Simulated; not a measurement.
# ZrNi: magnetic order and moments

This session on ZrNi sets out to make a base run at the listed cell, then find which magnetic order is lowest, then follow the energy without spin against volume.

Computed with an electronic-structure code (DFT PBEsol, scalar-relativistic, plane waves, PAW, unless a step's input says otherwise).

## 1. The starting structure

Symmetry: Cmcm, No. 63, orthorhombic system. Conventional cell: a = 3.268 Å, b = 9.937 Å, c = 4.101 Å, α = 90.00°, β = 90.00°, γ = 90.00°. Around Zr (site symmetry m2m) lie 7 Ni at 2.68 to 2.77 Å. Around Ni (site symmetry m2m) lie 2 Ni at 2.62 Å and 7 Zr at 2.68 to 2.77 Å.

Structure file:

```
CELL_PARAMETERS angstrom
1.63400 -4.96850 0.00000
1.63400 4.96850 0.00000
0.00000 0.00000 4.10100
ATOMIC_POSITIONS crystal
Zr 0.63910 0.36090 0.25000
Zr 0.36090 0.63910 0.75000
Ni 0.91830 0.08170 0.25000
Ni 0.08170 0.91830 0.75000
```

Source of the structure: the Crystallography Open Database. It is taken as it stands there.

## 2. A first look at the start

Contents of input.yaml:

```yaml
crystal:
  lattice:
    - [1.634, -4.9685, 0.0]
    - [1.634, 4.9685, 0.0]
    - [0.0, 0.0, 4.101]
  atoms:
    - { symbol: Zr, position: [0.6391, 0.3609, 0.25] }
    - { symbol: Zr, position: [0.3609, 0.6391, 0.75] }
    - { symbol: Ni, position: [0.9183, 0.0817, 0.25], spin: 2.0 }
    - { symbol: Ni, position: [0.0817, 0.9183, 0.75], spin: 2.0 }
basis:
  ecutwfc: 420
kpoints:
  mp_grid: { grid: [6, 6, 4] }
hamiltonian:
  xc: pbesol
scf:
  occupations: { method: gaussian, width: 0.1 }
output:
  forces: true
  stress: true
  eigenvalues: true
  populations: true
magnetization:
  spin_polarized: true
```

Started as:

```console
> dft run input.yaml --threads 1 --pin off --max-ram 2560MiB --backend cpu --events-out ev --progress --plain --runs-dir out
```

Log, shortened:

```text
Warning: RAYON_NUM_THREADS=1 ignored (pool sized by the plan → 1); use --threads N
[...]
Pseudopotentials: kind: paw
Pseudopotential: Zr, paw, valence charge 12, recommended cutoff 420 eV (normal), Zr.paw
Pseudopotential: Ni, paw, valence charge 18, recommended cutoff 420 eV (normal), Ni.paw
Functional definition: PBEsol
[...]
Crystal: 4 atoms, lattice volume = 66.588 Å³
Basis set: ecut = 420 eV, 1301 PW (Γ), exchange–correlation on 72×72×60 points (8 copies of the dense FFT grid, shifted against one another)
Bands: 39, of which v1, the nominal top of the filled ones, is band 30 counted from 1 (29 counted from 0)
Symmetry: 8 space group operations
Space group: Cmcm (ITA 63), of the structure as read, at distance tolerance 4.1e-5 Å
Magnetic group: BNS 63.457 (UNI 555), of the structure as read, at distance tolerance 4.1e-5 Å
k-points: 39 of 144
[...]
Starting moments: Σ|m| = 4 μB on 2 of 4 sites
[...]
SCF iter   1: F=—  HF=-19868.785836 eV  |F-HF|=—  |Δ(HF+E_count)|=         —  Δρ=1.62e-1 (↑1.62e-1 ↓1.25e-1)  dr2=1.97e0  dr2_m=1.23e1  M=0.247 μB ∫|m|=0.673 μB  β_m=0.30  ethr=3.10e-3  ⟨swp⟩=5.0  Hψ=9696  notcnv=0
[...]
spin=Collinear: Kerker preconditioning applied to the charge; magnetization (m = ρ↑ − ρ↓) channel mixes plain (no charge-response kernel on spin).
[...]
SCF iter  12: F=-19869.121308 eV  HF=-19869.121308 eV  |F-HF|=1.35e-10  |Δ(HF+E_count)|=  1.82e-11  Δρ=2.88e-7 (↑2.88e-7 ↓2.57e-7)  dr2=1.78e-10  dr2_m=1.76e-12  M=-0.000 μB ∫|m|=0.000 μB  ethr=9.83e-12  ⟨swp⟩=7.7  Hψ=10191  notcnv=0
[...]
WARN: the starting moments were not kept: the SCF closed with an absolute magnetisation of 4.5e-6 μB, where they sum to 4 μB in size (2 sites). That is at most 0.1 of that sum. Measured as dr2_m measures the in/out step, that magnetisation stands 1.7e-12 eV from none, at or under the [...]
SCF converged after 12 iterations
Magnetization: -0.0000 μB (30.0000 up, 30.0000 down)
Absolute magnetization: 0.0000 μB (∫|ρ↑−ρ↓|, with the PAW one-centre terms)
Spin contamination: 0.0000 ħ² per cell (⟨S²⟩ above its minimum at these occupations)
Per-site moments (μB) at R_I (Å): [(-7.158031732489159e-7, 1.1068416524486997), (-7.158031732388154e-7, 1.1068416524486997), (2.5253930683366294e-7, 1.0789040427330434), (2.525393070960205e-7, 1.0789040427330434)]
Free energy (F): -19869.121308 eV
[...]
E sigma→0 (E₀):  -19869.114061 eV
Entropy (-TS):   -0.014495 eV (-3.624 meV/atom)
Fermi energy:    15.641738 eV
[...]
--- Forces (eV/Å), atoms counted from 1 ---
  atom   1  Zr     0.00000000     0.07861651     0.00000000
  atom   2  Zr    -0.00000000    -0.07861651    -0.00000000
  atom   3  Ni     0.00000000     0.02161729     0.00000000
  atom   4  Ni    -0.00000000    -0.02161729    -0.00000000
[...]
--- Stress (GPa, compression-positive) ---
       -3.867387      -0.000000       0.000000
       -0.000000      -4.185727      -0.000000
        0.000000      -0.000000      -5.281189
  P = ⅓ Tr σ = -4.4448 GPa (-44.448 kbar)
--- Band table (eV; the first three rows and the last of 78) ---
[...]
--- Löwdin populations: 4 sites ---
  site symbol       q [e]    m [muB]
     0     Zr     12.0006    -0.0000
     1     Zr     12.0006    -0.0000
     2     Ni     17.7266     0.0000
     3     Ni     17.7266     0.0000
  spilling = 0.009094 (of n_electrons = 60.000000)
```

It took 23 s on 1 thread of Arm Neoverse V1, shared host; peak memory 0.49 GiB.

By site:

```csv
atom,Löwdin electrons
Zr1,12.00
Zr2,12.00
Ni3,17.73
Ni4,17.73
```

The Löwdin counts miss 0.55 of the 60 electrons, which the atomic orbitals do not span, so they are no charges.

Read-out: pressure -4.4 GPa, largest force 0.08 eV/Å, gap on this mesh none (metal). By this gap the next run takes a mesh of 14×14×10.

## 3. The base run, for reference

Contents of input.yaml:

```yaml
crystal:
  lattice:
    - [1.634, -4.9685, 0.0]
    - [1.634, 4.9685, 0.0]
    - [0.0, 0.0, 4.101]
  atoms:
    - { symbol: Zr, position: [0.6391, 0.3609, 0.25] }
    - { symbol: Zr, position: [0.3609, 0.6391, 0.75] }
    - { symbol: Ni, position: [0.9183, 0.0817, 0.25] }
    - { symbol: Ni, position: [0.0817, 0.9183, 0.75] }
basis:
  ecutwfc: 420
kpoints:
  mp_grid: { grid: [14, 14, 10] }
hamiltonian:
  xc: pbesol
scf:
  occupations: { method: gaussian, width: 0.1 }
output:
  forces: true
  stress: true
  eigenvalues: true
  populations: true
```

Started as:

```console
> dft run input.yaml --threads 1 --pin off --max-ram 2560MiB --backend cpu --events-out ev --progress --plain --runs-dir out
```

Log, shortened:

```text
Warning: RAYON_NUM_THREADS=1 ignored (pool sized by the plan → 1); use --threads N
[...]
Pseudopotentials: kind: paw
Pseudopotential: Zr, paw, valence charge 12, recommended cutoff 420 eV (normal), Zr.paw
Pseudopotential: Ni, paw, valence charge 18, recommended cutoff 420 eV (normal), Ni.paw
Functional definition: PBEsol
[...]
Crystal: 4 atoms, lattice volume = 66.588 Å³
Basis set: ecut = 420 eV, 1301 PW (Γ), exchange–correlation on 72×72×60 points (8 copies of the dense FFT grid, shifted against one another)
Bands: 36, of which v1, the nominal top of the filled ones, is band 30 counted from 1 (29 counted from 0)
Symmetry: 8 space group operations
Space group: Cmcm (ITA 63), of the structure as read, at distance tolerance 4.1e-5 Å
k-points: 342 of 1960
[...]
SCF iter   1: F=—  HF=-19869.130102 eV  |F-HF|=—  |Δ(HF+E_count)|=         —  Δρ=2.63e-2  dr2=3.01e-1  ethr=1.77e-3  ⟨swp⟩=4.6  Hψ=38925  notcnv=0
[...]
SCF converged after 7 iterations
Free energy (F): -19869.100911 eV
[...]
E sigma→0 (E₀):  -19869.094804 eV
Entropy (-TS):   -0.012214 eV (-3.053 meV/atom)
Fermi energy:    15.644017 eV
[...]
--- Forces (eV/Å), atoms counted from 1 ---
  atom   1  Zr     0.00000000     0.10440478     0.00000000
  atom   2  Zr    -0.00000000    -0.10440478    -0.00000000
  atom   3  Ni     0.00000000     0.03401383     0.00000000
  atom   4  Ni    -0.00000000    -0.03401383    -0.00000000
[...]
--- Stress (GPa, compression-positive) ---
       -3.803764      -0.000000       0.000000
       -0.000000      -4.184409      -0.000000
        0.000000      -0.000000      -5.350494
  P = ⅓ Tr σ = -4.4462 GPa (-44.462 kbar)
--- Band table (eV; the first three rows and the last of 342) ---
[...]
--- Löwdin populations: 4 sites ---
  site symbol       q [e]
     0     Zr     12.0009
     1     Zr     12.0009
     2     Ni     17.7248
     3     Ni     17.7248
  spilling = 0.009144 (of n_electrons = 60.000000)
```

Wall time 58 s (1 thread of Arm Neoverse V1, shared host); peak memory 0.78 GiB.

Site by site:

```csv
atom,Löwdin electrons
Zr1,12.00
Zr2,12.00
Ni3,17.72
Ni4,17.72
```

The Löwdin counts miss 0.55 of the 60 electrons, which the atomic orbitals do not span, so they are no charges.

Result: -4967.2737 eV/atom at zero smearing, pressure -4.45 GPa, largest force 0.104 eV/Å and no gap on the mesh.

## 4. Start: large parallel starting moments

input.yaml, as its differences from that of step 3:

```diff
@@ -8,4 +8,4 @@
     - { symbol: Zr, position: [0.3609, 0.6391, 0.75] }
-    - { symbol: Ni, position: [0.9183, 0.0817, 0.25] }
-    - { symbol: Ni, position: [0.0817, 0.9183, 0.75] }
+    - { symbol: Ni, position: [0.9183, 0.0817, 0.25], spin: 3.5 }
+    - { symbol: Ni, position: [0.0817, 0.9183, 0.75], spin: 3.5 }
 basis:
@@ -18,2 +18,3 @@
   occupations: { method: gaussian, width: 0.1 }
+  lower_state_search: "off"
 output:
@@ -23 +24,3 @@
   populations: true
+magnetization:
+  spin_polarized: true
```

Started as:

```console
> dft run input.yaml --threads 1 --pin off --max-ram 2560MiB --backend cpu --events-out ev --progress --plain --runs-dir out
```

Log, shortened:

```text
Warning: RAYON_NUM_THREADS=1 ignored (pool sized by the plan → 1); use --threads N
[...]
Pseudopotentials: kind: paw
Pseudopotential: Zr, paw, valence charge 12, recommended cutoff 420 eV (normal), Zr.paw
Pseudopotential: Ni, paw, valence charge 18, recommended cutoff 420 eV (normal), Ni.paw
Functional definition: PBEsol
[...]
Crystal: 4 atoms, lattice volume = 66.588 Å³
Basis set: ecut = 420 eV, 1301 PW (Γ), exchange–correlation on 72×72×60 points (8 copies of the dense FFT grid, shifted against one another)
Bands: 41, of which v1, the nominal top of the filled ones, is band 30 counted from 1 (29 counted from 0)
Symmetry: 8 space group operations
Space group: Cmcm (ITA 63), of the structure as read, at distance tolerance 4.1e-5 Å
Magnetic group: BNS 63.457 (UNI 555), of the structure as read, at distance tolerance 4.1e-5 Å
k-points: 342 of 1960
[...]
Starting moments: Σ|m| = 7 μB on 2 of 4 sites
[...]
WARN: the starting moments were not kept: the SCF closed with an absolute magnetisation of 5.3e-6 μB, where they sum to 7 μB in size (2 sites). That is at most 0.1 of that sum. Measured as dr2_m measures the in/out step, that magnetisation stands 1.8e-12 eV from none, at or under the [...]
Per-site moments (μB) at R_I (Å): [(-5.765705312588028e-7, 1.1068416524486997), (-5.765705312974738e-7, 1.1068416524486997), (1.6456066446938268e-7, 1.0789040427330434), (1.6456066466234918e-7, 1.0789040427330434)]
Free energy (F): -19869.100911 eV
[...]
E sigma→0 (E₀):  -19869.094804 eV
Entropy (-TS):   -0.012214 eV (-3.053 meV/atom)
Fermi energy:    15.644027 eV
[...]
--- Forces (eV/Å), atoms counted from 1 ---
  atom   1  Zr     0.00000000     0.10432058     0.00000000
  atom   2  Zr    -0.00000000    -0.10432058    -0.00000000
  atom   3  Ni     0.00000000     0.03405453     0.00000000
  atom   4  Ni    -0.00000000    -0.03405453    -0.00000000
[...]
--- Stress (GPa, compression-positive) ---
       -3.803896      -0.000000       0.000000
       -0.000000      -4.184475      -0.000000
        0.000000      -0.000000      -5.350752
  P = ⅓ Tr σ = -4.4464 GPa (-44.464 kbar)
--- Band table (eV; the first three rows and the last of 684) ---
[...]
--- Löwdin populations: 4 sites ---
  site symbol       q [e]    m [muB]
     0     Zr     12.0009    -0.0000
     1     Zr     12.0009    -0.0000
     2     Ni     17.7248     0.0000
     3     Ni     17.7248     0.0000
  spilling = 0.009144 (of n_electrons = 60.000000)
```

Run time: 4.3 min. Hardware: 1 thread of Arm Neoverse V1, shared host; peak memory 1.3 GiB.

Result: -4967.2737 eV/atom at zero smearing, pressure -4.45 GPa, largest force 0.104 eV/Å and no gap on the mesh. The moments have vanished. The log warns that the starting moments were lost.

## 5. Magnetic start: antiferromagnetic in the cell, signs +-

input.yaml, as its differences from that of step 4:

```diff
@@ -8,4 +8,4 @@
     - { symbol: Zr, position: [0.3609, 0.6391, 0.75] }
-    - { symbol: Ni, position: [0.9183, 0.0817, 0.25], spin: 3.5 }
-    - { symbol: Ni, position: [0.0817, 0.9183, 0.75], spin: 3.5 }
+    - { symbol: Ni, position: [0.9183, 0.0817, 0.25], spin: 2.0 }
+    - { symbol: Ni, position: [0.0817, 0.9183, 0.75], spin: -2.0 }
 basis:
```

Started as:

```console
> dft run input.yaml --threads 1 --pin off --max-ram 2560MiB --backend cpu --events-out ev --progress --plain --runs-dir out
```

Log, shortened:

```text
Warning: RAYON_NUM_THREADS=1 ignored (pool sized by the plan → 1); use --threads N
[...]
Pseudopotentials: kind: paw
Pseudopotential: Zr, paw, valence charge 12, recommended cutoff 420 eV (normal), Zr.paw
Pseudopotential: Ni, paw, valence charge 18, recommended cutoff 420 eV (normal), Ni.paw
Functional definition: PBEsol
[...]
Crystal: 4 atoms, lattice volume = 66.588 Å³
Basis set: ecut = 420 eV, 1301 PW (Γ), exchange–correlation on 72×72×60 points (8 copies of the dense FFT grid, shifted against one another)
Bands: 39, of which v1, the nominal top of the filled ones, is band 30 counted from 1 (29 counted from 0)
Symmetry: 4 space group operations
Space group: Amm2 (ITA 38), of the structure as read, at distance tolerance 4.1e-5 Å
Magnetic group: BNS 63.460 (UNI 558), of the structure as read, at distance tolerance 4.1e-5 Å
k-points: 342 of 1960 (time reversal used)
[...]
Starting moments: Σ|m| = 4 μB on 2 of 4 sites
Starting magnetic order: antiferromagnet; an inversion exchanges its spin sublattices: spin-degenerate at every k-point
[...]
WARN: the starting moments were not kept: the SCF closed with an absolute magnetisation of 5.9e-6 μB, where they sum to 4 μB in size (2 sites). That is at most 0.1 of that sum. Measured as dr2_m measures the in/out step, that magnetisation stands 6.1e-12 eV from none, at or under the [...]
Per-site moments (μB) at R_I (Å): [(3.9383524486800775e-7, 1.1068416524486997), (-1.0015217627313048e-6, 1.1068416524486997), (1.1371964980206406e-6, 1.0789040427330434), (3.0388769051059934e-7, 1.0789040427330434)]
Free energy (F): -19869.100911 eV
[...]
E sigma→0 (E₀):  -19869.094804 eV
Entropy (-TS):   -0.012214 eV (-3.053 meV/atom)
Fermi energy:    15.644027 eV
[...]
--- Forces (eV/Å), atoms counted from 1 ---
  atom   1  Zr     0.00000000     0.10431727     0.00000000
  atom   2  Zr    -0.00000000    -0.10431657    -0.00000000
  atom   3  Ni     0.00000000     0.03405534     0.00000000
  atom   4  Ni    -0.00000000    -0.03405650    -0.00000000
[...]
--- Stress (GPa, compression-positive) ---
       -3.803906      -0.000000       0.000000
       -0.000000      -4.184477      -0.000000
        0.000000      -0.000000      -5.350770
  P = ⅓ Tr σ = -4.4464 GPa (-44.464 kbar)
--- Band table (eV; the first three rows and the last of 684) ---
[...]
--- Löwdin populations: 4 sites ---
  site symbol       q [e]    m [muB]
     0     Zr     12.0009     0.0000
     1     Zr     12.0009    -0.0000
     2     Ni     17.7248     0.0000
     3     Ni     17.7248     0.0000
  spilling = 0.009144 (of n_electrons = 60.000000)
```

Wall time 6.2 min (1 thread of Arm Neoverse V1, shared host); peak memory 1.4 GiB.

Result: -4967.2737 eV/atom at zero smearing, pressure -4.45 GPa, largest force 0.104 eV/Å and no gap on the mesh. The moments have vanished. The log warns that the starting moments were lost.

## 6. Which state is lowest

All runs keep the base geometry. Signs run over the atoms with starting moments. Energies are extrapolated to zero smearing. Site moments are spin moments in atom-centred spheres that scale with the neighbour distance.

```csv
start,ends,energy above the lowest (meV/atom),site moments (μB),gap on the mesh (eV),pressure (GPa),CPU time
no spin,non-magnetic (imposed),0.00,none,metal,-4.4,58 s
large parallel starting moments,non-magnetic,0.00,none over 0.05,metal,-4.4,4.3 min
"antiferromagnetic in the cell, signs +-",non-magnetic,0.00,none over 0.05,metal,-4.4,6.2 min
```

(Part 1 of 2 ends here.)
